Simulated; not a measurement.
# AlBFH3O2: a spread of methods and bases

Aim: run AlBFH3O2 under a spread of inputs, and see what each costs and gives.

Method: the settings change from run to run; program: unnamed code, Gaussian basis.

## Step 1: The molecule

An earlier PBE0-D4 in a triple-zeta def2 set relaxation fixed the geometry.

SMILES `B[O][Al]([OH])[F]`, 8 atoms, charge 0, spin multiplicity 1.

Atoms are counted from 1 here; the program's logs count them from 0.

Bond lengths: B1–O2 1.335 Å, B1–H6 1.203 Å, B1–H7 1.203 Å, O2–Al3 1.664 Å, Al3–O4 1.677 Å, Al3–F5 1.640 Å, O4–H8 0.955 Å. Angles: O2–B1–H6 119.4°, O2–B1–H7 119.4°, H6–B1–H7 121.2°, B1–O2–Al3 178.9°, O2–Al3–O4 119.3°, O2–Al3–F5 119.0°, O4–Al3–F5 121.7°, Al3–O4–H8 123.4°.

Geometry (Å):

```mol
AlBFH3O2
  3D, bonds by distance, orders not assigned

  8  7  0  0  0  0  0  0  0  0999 V2000
   -0.2392    1.9278    0.0394 B   0  0
   -0.0564    0.6166   -0.1352 O   0  0
    0.1468   -1.0233   -0.3335 Al  0  0
    0.2694   -2.0058    1.0204 O   0  0
    0.2235   -1.6359   -1.8531 F   0  0
   -1.3581    2.3634    0.1172 H   0  0
    0.7182    2.6527    0.1144 H   0  0
    0.3880   -2.9527    0.9745 H   0  0
  1  2  8  0
  2  3  8  0
  3  4  8  0
  3  5  8  0
  1  6  8  0
  1  7  8  0
  4  8  8  0
M  END
```

## Step 2: PBE0/6-31++G**

Options: charge -1, multiplicity 2, finite nuclei, D3(BJ) dispersion, high accuracy.

in.yaml reads:

```yaml
crystal:
  periodic: [false, false, false]
  atoms:
    - {symbol: B, position_ang: [-0.239153, 1.927830, 0.039369]}
    - {symbol: O, position_ang: [-0.056447, 0.616609, -0.135170]}
    - {symbol: Al, position_ang: [0.146774, -1.023319, -0.333481]}
    - {symbol: O, position_ang: [0.269388, -2.005761, 1.020448]}
    - {symbol: F, position_ang: [0.223503, -1.635891, -1.853125]}
    - {symbol: H, position_ang: [-1.358132, 2.363445, 0.117182]}
    - {symbol: H, position_ang: [0.718242, 2.652692, 0.114435]}
    - {symbol: H, position_ang: [0.388025, -2.952705, 0.974542]}
basis:
  gaussian: {orbitals: "6-31++G**", nuclear_model: gaussian}
total_charge: -1
magnetization: {spin_polarized: true, initial_magnetization: 1}
hamiltonian: {xc: {name: PBE0}, dispersion: d3bj}
accuracy: high
```

On the command line:

```bash
dft run in.yaml --threads 2 --pin off --events-out ev --progress --plain --max-ram 4352MiB
```

Standard output:

```text
Functional definition: PBE0
  name "PBE0"
  cite "Adamo & Barone, J. Chem. Phys. 110, 6158 (1999) doi:10.1063/1.478522"
  cite "Perdew, Burke & Ernzerhof, Phys. Rev. Lett. 77, 3865 (1996) doi:10.1103/PhysRevLett.77.3865"
  parent pbe
  parameter a = 0.25
  parameter kappa = 0.804
  parameter beta = 0.06672455060314922
  exchange = (1 - a)*pbe_x(kappa = kappa, mu = beta*pi^2/3) + a*exact_x
  correlation = pbe_c(beta = beta)
2297 factors; integrals over basis functions are off by at most 3.7e-9 eV
mean field evaluation 1: about -14119.3028 eV, gradient 3.9e1 eV
mean field evaluation 2: about -14101.3305 eV, gradient 7.6e1 eV
mean field evaluation 4: about -14127.2266 eV, gradient 4.9e0 eV
mean field evaluation 8: about -14127.5001 eV, gradient 8.6e-1 eV
mean field evaluation 16: about -14127.5057 eV, gradient 9.0e-3 eV
mean field evaluation 32: about -14127.5057 eV, gradient 3.6e-6 eV
mean field evaluation 64: about -14127.3041 eV, gradient 1.1e0 eV
mean field -14127.50572591 eV, -519.1762594597 hartree, gradient 6.0e-8 eV, S^2 0.751296; 8 other end points of the search recorded, 0 dependent functions left out
reference -14127.50572921 eV, -519.1762595810 hartree; 24, 23 occupied and 93, 94 virtual orbitals, 2297 factors
Total energy: -14127.60362089 eV, -519.1798570339 hartree
```

It took 28 s on 2 threads of Arm Neoverse V1, shared host; peak memory 0.63 GiB.

⟨S²⟩ 0.751.

## Step 3: BHLYP/cc-pVTZ-DK

Set apart from the defaults: a point charge of 1.00 e beside it, relativity set to scalar.

in.yaml, as its differences from that of step 2:

```diff
@@ -12,6 +12,3 @@
 basis:
-  gaussian: {orbitals: "6-31++G**", nuclear_model: gaussian}
-total_charge: -1
-magnetization: {spin_polarized: true, initial_magnetization: 1}
-hamiltonian: {xc: {name: PBE0}, dispersion: d3bj}
-accuracy: high
+  gaussian: {orbitals: cc-pVTZ-DK, point_charges: [{charge: 1.00, position_ang: [5.340, 0.026, -0.784]}]}
+hamiltonian: {xc: {name: BHLYP}, pseudopotentials: {relativity: scalar}}
```

Same command.

Standard output:

```text
Functional definition: BHLYP
  name "BHLYP"
  cite "Becke, J. Chem. Phys. 98, 1372 (1993) doi:10.1063/1.464304"
  cite "Becke, Phys. Rev. A 38, 3098 (1988) doi:10.1103/PhysRevA.38.3098"
  cite "Lee, Yang & Parr, Phys. Rev. B 37, 785 (1988) doi:10.1103/PhysRevB.37.785"
  parameter a = 0.5
  exchange = (1 - a)*b88_x + a*exact_x
  correlation = lyp_c
1277 factors; their error is unknown
mean field evaluation 1: about -14147.6897 eV, gradient 7.5e1 eV
mean field evaluation 2: about -14142.5658 eV, gradient 9.4e1 eV
mean field evaluation 4: about -14156.2450 eV, gradient 3.3e0 eV
mean field evaluation 8: about -14156.2599 eV, gradient 3.0e-2 eV
mean field evaluation 16: about -14156.3915 eV, gradient 2.3e-5 eV
mean field -14156.39146420 eV, -520.2377907625 hartree, gradient 2.3e-5 eV, S^2 0.000000; 0 other end points of the search recorded, 0 dependent functions left out
reference -14156.39165021 eV, -520.2377975985 hartree; 23, 23 occupied and 173, 173 virtual orbitals, 1277 factors
Total energy: -14156.39165021 eV, -520.2377975985 hartree
Relativity: scalar
```

Wall time 3 s (2 threads of Arm Neoverse V1, shared host).

## Step 4: B97/6-31++G**

Set apart from the defaults: relativity set to none.

in.yaml, as its differences from that of step 3:

```diff
@@ -12,3 +12,3 @@
 basis:
-  gaussian: {orbitals: cc-pVTZ-DK, point_charges: [{charge: 1.00, position_ang: [5.340, 0.026, -0.784]}]}
-hamiltonian: {xc: {name: BHLYP}, pseudopotentials: {relativity: scalar}}
+  gaussian: {orbitals: "6-31++G**"}
+hamiltonian: {xc: {name: B97}, pseudopotentials: {relativity: none}}
```

Launched as before.

Standard output, shortened:

```text
Functional definition: B97
  name "B97"
  cite "Becke, J. Chem. Phys. 107, 8554 (1997) doi:10.1063/1.475007"
[...]
      + integral(e_c_pw_opposite_spin*poly(b97_u_opposite, cos0, cos1, cos2))
1057 factors; their error is unknown
[...]
mean field -14135.33706640 eV, -519.4640559147 hartree, gradient 2.9e-5 eV, S^2 0.000000; 0 other end points of the search recorded, 0 dependent functions left out
reference -14135.33712958 eV, -519.4640582364 hartree; 23, 23 occupied and 94, 94 virtual orbitals, 1057 factors
Total energy: -14135.33712958 eV, -519.4640582364 hartree
```

It took 4.9 s on 2 threads of Arm Neoverse V1, shared host.

## Step 5: MP2/def2-TZVPP

in.yaml, as its differences from that of step 4:

```diff
@@ -12,3 +12,4 @@
 basis:
-  gaussian: {orbitals: "6-31++G**"}
-hamiltonian: {xc: {name: B97}, pseudopotentials: {relativity: none}}
+  gaussian: {orbitals: def2-TZVPP}
+hamiltonian: {xc: {name: HF}}
+correlation: {method: mp2}
```

Launched as before.

Standard output:

```text
Functional definition: HF
  name "HF"
  cite "Fock, Z. Phys. 61, 126 (1930) doi:10.1007/BF01340294"
  parent pbe
  exchange = exact_x
  correlation = 0
1291 factors; integrals over basis functions are off by at most 1.2e-3 eV
mean field evaluation 1: about -14086.9211 eV, gradient 5.7e1 eV
mean field evaluation 2: about -14087.0445 eV, gradient 5.7e1 eV
mean field evaluation 4: about -14092.4127 eV, gradient 2.9e0 eV
mean field evaluation 8: about -14092.4771 eV, gradient 3.5e-1 eV
mean field -14092.47750166 eV, -517.8889959617 hartree, gradient 3.6e-6 eV, S^2 0.000000; 0 other end points of the search recorded, 0 dependent functions left out
9 core orbitals not correlated: weight in the atoms' cores, before any rotation towards them, 1.000 or more for the frozen orbitals, at most 0.000 for the correlated occupied ones
reference -14092.47750166 eV, -517.8889959617 hartree; 14, 14 occupied and 185, 185 virtual orbitals, 1291 factors
second order -24.36179259 eV of doubles, -0.00000000 eV of singles
Total energy: -14116.83929425 eV, -518.7842753262 hartree
```

It took 3.3 s on 2 threads of Arm Neoverse V1, shared host.

## Step 6: r2SCAN/def2-mTZVP

Options: the search for lower states set to off.

in.yaml, as its differences from that of step 5:

```diff
@@ -12,4 +12,5 @@
 basis:
-  gaussian: {orbitals: def2-TZVPP}
-hamiltonian: {xc: {name: HF}}
-correlation: {method: mp2}
+  gaussian: {orbitals: def2-mTZVP}
+hamiltonian: {xc: {name: r2SCAN}}
+scf: {lower_state_search: off}
+output: {forces: true}
```

The command is unchanged.

Standard output, shortened:

```text
Functional definition: r2SCAN
  name "r2SCAN"
  cite "Furness, Kaplan, Ning, Perdew & Sun, J. Phys. Chem. Lett. 11, 8208 (2020) doi:10.1021/acs.jpclett.0c02405"
  cite "Furness, Kaplan, Ning, Perdew & Sun, J. Phys. Chem. Lett. 11, 9248 (2020) doi:10.1021/acs.jpclett.0c03077"
  parent r2scan
[...]
984 factors; their error is unknown
[...]
mean field -14137.65097597 eV, -519.5490905230 hartree, gradient 1.9e-6 eV, S^2 0.000000; 0 other end points of the search recorded, 0 dependent functions left out
[...]
reference -14137.65099115 eV, -519.5490910806 hartree; 23, 23 occupied and 94, 94 virtual orbitals, 984 factors
Total energy: -14137.65099115 eV, -519.5490910806 hartree
Atom 0 at    -0.239153     1.927830     0.039369 Å, force    -0.041120     0.296343     0.035345 eV/Å
Atom 1 at    -0.056447     0.616609    -0.135170 Å, force     0.008444    -0.044366     0.003711 eV/Å
Atom 2 at     0.146774    -1.023319    -0.333481 Å, force     0.010133    -0.091605    -0.035840 eV/Å
Atom 3 at     0.269388    -2.005761     1.020448 Å, force    -0.029647     0.242193     0.203027 eV/Å
Atom 4 at     0.223503    -1.635891    -1.853125 Å, force     0.007083    -0.051413    -0.178855 eV/Å
Atom 5 at    -1.358132     2.363445     0.117182 Å, force     0.033281    -0.004737    -0.000978 eV/Å
Atom 6 at     0.718242     2.652692     0.114435 Å, force    -0.029964    -0.014346    -0.000591 eV/Å
Atom 7 at     0.388025    -2.952705     0.974542 Å, force     0.041791    -0.332068    -0.025818 eV/Å
Dipole moment:     0.039336    -0.315286     0.115422 e Å
Checks for a lower state left out: stability, starts, cluster_reference, orbital_swaps, neighbouring_geometries, increment
```

Run time: 2.6 s. Hardware: 2 threads of Arm Neoverse V1, shared host.

Largest force 0.336 eV/Å, dipole 1.62 D.

## Step 7: wB97M-V/cc-pVTZ-DK

Set apart from the defaults: atoms shaken by 0.08 Å.

in.yaml reads:

```yaml
crystal:
  periodic: [false, false, false]
  atoms:
    - {symbol: B, position_ang: [-0.132751, 2.037714, 0.036901]}
    - {symbol: O, position_ang: [-0.113003, 0.615760, -0.091954]}
    - {symbol: Al, position_ang: [0.041169, -1.134329, -0.443303]}
    - {symbol: O, position_ang: [0.415245, -1.974279, 1.052287]}
    - {symbol: F, position_ang: [0.099425, -1.826653, -1.796591]}
    - {symbol: H, position_ang: [-1.460938, 2.293293, 0.076017]}
    - {symbol: H, position_ang: [0.866233, 2.638352, 0.093126]}
    - {symbol: H, position_ang: [0.386512, -3.016602, 1.142436]}
basis:
  gaussian: {orbitals: cc-pVTZ-DK}
hamiltonian: {xc: {name: wB97M-V}}
output: {forces: true}
```

Same command.

Standard output, shortened:

```text
Functional definition: wB97M-V
  name "wB97M-V"
  cite "Mardirossian & Head-Gordon, J. Chem. Phys. 144, 214110 (2016) doi:10.1063/1.4952647"
  cite "Becke, J. Chem. Phys. 107, 8554 (1997) doi:10.1063/1.475007"
  cite "Vydrov & Van Voorhis, J. Chem. Phys. 133, 244103 (2010) doi:10.1063/1.3521275"
  # Of w^i u^j: cxij and so on, Table III.
[...]
  gx(w, u) = 1 - cx + cx01*u + cx10*w
  gss(w, u) = css00 + css04*u^4 + css10*w + css20*w^2 + css43*w^4*u^3
  gos(w, u) = cos00 + cos10*w + (cos20 + cos21*u)*w^2 + (cos60 + cos61*u)*w^6
[...]
      + integral(e_c_pw_mod_opposite_spin*gos(b97_w_opposite, b97_u_opposite)) + vv10(b, c)
1143 factors; their error is unknown
246 factors; integrals over basis functions are off by at most 2.1e-5 eV
[...]
mean field -14155.30655603 eV, -520.1979211229 hartree, gradient 1.7e-5 eV, S^2 0.000000; 0 other end points of the search recorded, 0 dependent functions left out
[...]
reference -14155.30661693 eV, -520.1979233607 hartree; 23, 23 occupied and 173, 173 virtual orbitals, 1143 factors
Total energy: -14155.30661693 eV, -520.1979233607 hartree
Relativity: scalar
Atom 0 at    -0.132751     2.037714     0.036901 Å, force    -3.646364    -3.996873    -0.316538 eV/Å
Atom 1 at    -0.113003     0.615760    -0.091954 Å, force     0.802158     0.347044    -0.636239 eV/Å
Atom 2 at     0.041169    -1.134329    -0.443303 Å, force     0.479103     4.135078     7.176601 eV/Å
Atom 3 at     0.415245    -1.974279     1.052287 Å, force    -0.581636    -2.911524    -0.788031 eV/Å
Atom 4 at     0.099425    -1.826653    -1.796591 Å, force    -0.034090    -2.281260    -4.998565 eV/Å
Atom 5 at    -1.460938     2.293293     0.076017 Å, force     2.662395     0.642545     0.034395 eV/Å
Atom 6 at     0.866233     2.638352     0.093126 Å, force     0.215392     0.491238     0.033424 eV/Å
Atom 7 at     0.386512    -3.016602     1.142436 Å, force     0.103042     3.573752    -0.505047 eV/Å
Dipole moment:    -0.028030    -0.364435    -0.118977 e Å
```

It took 13 s on 2 threads of Arm Neoverse V1, shared host; peak memory 0.53 GiB.

Largest force 8.297 eV/Å, dipole 1.85 D.

## Step 8: B97M-V/6-31G*

Options: charge +1, multiplicity 2, restricted open-shell orbitals, atoms shaken by 0.15 Å, the search for lower states set to full.

in.yaml reads:

```yaml
crystal:
  periodic: [false, false, false]
  atoms:
    - {symbol: B, position_ang: [0.161307, 1.708883, -0.229484]}
    - {symbol: O, position_ang: [-0.204723, 0.725566, -0.169586]}
    - {symbol: Al, position_ang: [0.331841, -1.003173, -0.348718]}
    - {symbol: O, position_ang: [0.185273, -1.894007, 1.091750]}
    - {symbol: F, position_ang: [0.007932, -1.580125, -1.886152]}
    - {symbol: H, position_ang: [-0.937436, 2.336651, -0.113438]}
    - {symbol: H, position_ang: [0.963786, 2.790021, -0.158942]}
    - {symbol: H, position_ang: [0.246895, -2.998927, 0.955963]}
basis:
  gaussian: {orbitals: "6-31G*"}
total_charge: 1
magnetization: {spin_polarized: false, initial_magnetization: 1}
hamiltonian: {xc: {name: B97M-V}}
scf: {lower_state_search: full}
```

Same command.

Standard output, shortened:

```text
Functional definition: B97M-V
  name "B97M-V"
  cite "Mardirossian & Head-Gordon, J. Chem. Phys. 142, 074111 (2015) doi:10.1063/1.4907719"
  cite "Becke, J. Chem. Phys. 107, 8554 (1997) doi:10.1063/1.475007"
  cite "Vydrov & Van Voorhis, J. Chem. Phys. 133, 244103 (2010) doi:10.1063/1.3521275"
  # Of w^i u^j: cxij and so on, Table III.
[...]
  gx(w, u) = cx00 + cx01*u + cx02*u^2 + (cx10 + cx11*u)*w
  gss(w, u) = css00 + css02*u^2 + css10*w + (css32*w^3 + css42*w^4)*u^2
  gos(w, u) = cos00 + cos01*u + cos03*u^3 + cos10*w + cos32*w^3*u^2
[...]
      + integral(e_c_pw_mod_opposite_spin*gos(b97_w_opposite, b97_u_opposite)) + vv10(b, c)
879 factors; their error is unknown
[...]
mean field -14120.42439714 eV, -518.9160254276 hartree, gradient 1.9e-5 eV, S^2 0.750000; 10 other end points of the search recorded, 0 dependent functions left out
reference -14120.42446576 eV, -518.9160279493 hartree; 23, 22 occupied and 62, 63 virtual orbitals, 879 factors
Total energy: -14120.42446576 eV, -518.9160279493 hartree
```

Run time: 59 s. Hardware: 2 threads of Arm Neoverse V1, shared host.

## Step 9: PBE0/6-31G

Set apart from the defaults: charge -1, multiplicity 2, density fitting with def2-universal-jkfit, D3(BJ) dispersion.

in.yaml reads:

```yaml
crystal:
  periodic: [false, false, false]
  atoms:
    - {symbol: B, position_ang: [-0.239153, 1.927830, 0.039369]}
    - {symbol: O, position_ang: [-0.056447, 0.616609, -0.135170]}
    - {symbol: Al, position_ang: [0.146774, -1.023319, -0.333481]}
    - {symbol: O, position_ang: [0.269388, -2.005761, 1.020448]}
    - {symbol: F, position_ang: [0.223503, -1.635891, -1.853125]}
    - {symbol: H, position_ang: [-1.358132, 2.363445, 0.117182]}
    - {symbol: H, position_ang: [0.718242, 2.652692, 0.114435]}
    - {symbol: H, position_ang: [0.388025, -2.952705, 0.974542]}
basis:
  gaussian: {orbitals: 6-31G, fitting: {mean_field: def2-universal-jkfit}}
total_charge: -1
magnetization: {spin_polarized: true, initial_magnetization: 1}
hamiltonian: {xc: {name: PBE0}, dispersion: d3bj}
```

The command is unchanged.

Standard output, shortened:

```text
Functional definition: PBE0
  name "PBE0"
  cite "Adamo & Barone, J. Chem. Phys. 110, 6158 (1999) doi:10.1063/1.478522"
  cite "Perdew, Burke & Ernzerhof, Phys. Rev. Lett. 77, 3865 (1996) doi:10.1103/PhysRevLett.77.3865"
  parent pbe
[...]
488 factors; integrals over basis functions are off by at most 4.9e-2 eV
[...]
mean field -14123.25419797 eV, -519.0200186898 hartree, gradient 6.4e-6 eV, S^2 0.752547; 3 other end points of the search recorded, 0 dependent functions left out
reference -14123.25423429 eV, -519.0200200248 hartree; 24, 23 occupied and 31, 32 virtual orbitals, 488 factors
Total energy: -14123.35212597 eV, -519.0236174776 hartree
```

Run time: 2.4 s. Hardware: 2 threads of Arm Neoverse V1, shared host.

⟨S²⟩ 0.753.

## Step 10: r2SCAN50/def2-mTZVP

Options: atoms shaken by 0.08 Å, D4 dispersion, relativity set to scalar, the search for lower states set to light.

in.yaml reads:

```yaml
crystal:
  periodic: [false, false, false]
  atoms:
    - {symbol: B, position_ang: [-0.278974, 1.829028, 0.173966]}
    - {symbol: O, position_ang: [-0.032583, 0.627990, -0.233817]}
    - {symbol: Al, position_ang: [0.138321, -1.055409, -0.426839]}
    - {symbol: O, position_ang: [0.283008, -2.171762, 1.021513]}
    - {symbol: F, position_ang: [0.202067, -1.696614, -1.806896]}
    - {symbol: H, position_ang: [-1.399577, 2.447951, 0.050837]}
    - {symbol: H, position_ang: [0.676908, 2.770930, -0.080662]}
    - {symbol: H, position_ang: [0.420010, -2.928542, 1.032157]}
basis:
  gaussian: {orbitals: def2-mTZVP}
hamiltonian: {xc: {name: r2SCAN50}, dispersion: d4, pseudopotentials: {relativity: scalar}}
scf: {lower_state_search: light}
output: {forces: true}
```

The command is unchanged.

Standard output, shortened:

```text
Functional definition: r2SCAN50
  name "r2SCAN50"
  cite "Bursch, Neugebauer, Ehlert & Grimme, J. Chem. Phys. 156, 134105 (2022) doi:10.1063/5.0086040"
  cite "Furness, Kaplan, Ning, Perdew & Sun, J. Phys. Chem. Lett. 11, 8208 (2020) doi:10.1021/acs.jpclett.0c02405"
  cite "Furness, Kaplan, Ning, Perdew & Sun, J. Phys. Chem. Lett. 11, 9248 (2020) doi:10.1021/acs.jpclett.0c03077"
  parent r2scan
[...]
1043 factors; integrals over basis functions are off by at most 8.6e-4 eV
[...]
mean field -14148.38727683 eV, -519.9436423020 hartree, gradient 8.6e-6 eV, S^2 0.000000; 0 other end points of the search recorded, 0 dependent functions left out
[...]
reference -14148.38728552 eV, -519.9436426215 hartree; 23, 23 occupied and 94, 94 virtual orbitals, 1043 factors
Total energy: -14148.43032680 eV, -519.9452243595 hartree
Relativity: scalar
Atom 0 at    -0.278974     1.829028     0.173966 Å, force     0.272726     5.084126    -3.045741 eV/Å
Atom 1 at    -0.032583     0.627990    -0.233817 Å, force     0.111353    -3.127807     0.448442 eV/Å
Atom 2 at     0.138321    -1.055409    -0.426839 Å, force     0.067442     0.324882     6.773964 eV/Å
Atom 3 at     0.283008    -2.171762     1.021513 Å, force    -3.918225    22.410025    -2.726092 eV/Å
Atom 4 at     0.202067    -1.696614    -1.806896 Å, force     0.149371    -1.567946    -3.914131 eV/Å
Atom 5 at    -1.399577     2.447951     0.050837 Å, force     0.983028    -1.501779     1.126357 eV/Å
Atom 6 at     0.676908     2.770930    -0.080662 Å, force    -1.233261    -1.866696     1.390051 eV/Å
Atom 7 at     0.420010    -2.928542     1.032157 Å, force     3.567566   -19.754805    -0.052850 eV/Å
Dipole moment:    -0.002093    -0.329309     0.015794 e Å
```

It took 4.6 s on 2 threads of Arm Neoverse V1, shared host.

Largest force 22.913 eV/Å, dipole 1.58 D.

## Step 11: The runs in one table

```csv
level,charge,multiplicity,geometry,functions,energy (eV),time
PBE0/6-31++G**,-1,2,relaxed,117,-14127.604,28 s
BHLYP/cc-pVTZ-DK,0,1,"relaxed, point charge",196,-14156.392,3 s
B97/6-31++G**,0,1,relaxed,117,-14135.337,4.9 s
MP2/def2-TZVPP,0,1,relaxed,208,-14116.839,3.3 s
r2SCAN/def2-mTZVP,0,1,relaxed,117,-14137.651,2.6 s
wB97M-V/cc-pVTZ-DK,0,1,shaken,196,-14155.307,13 s
B97M-V/6-31G*,1,2,shaken,85,-14120.424,59 s
PBE0/6-31G,-1,2,relaxed,55,-14123.352,2.4 s
r2SCAN50/def2-mTZVP,0,1,shaken,117,-14148.430,4.6 s
```

## Step 12: Outcome

| quantity | value |
| --- | --- |
| runs | 9 |
| quickest | PBE0/6-31G, 2.4 s |
| slowest | B97M-V/6-31G*, 59 s |
| spread of total energies, same state and geometry | 20.8 eV |

In words: B97M-V/6-31G* took 25 times as long as PBE0/6-31G. The jobs differ in tasks and options as well as level. Total energies at one charge and spin differ by 21 eV between levels, so only differences within one level mean anything. At the PBE0-D4/def2-TZVP geometry and in the same state, runs without warnings or point charges leave forces up to 0.34 eV/Å (r2SCAN/def2-mTZVP), against 22.9 eV/Å where the atoms were moved.
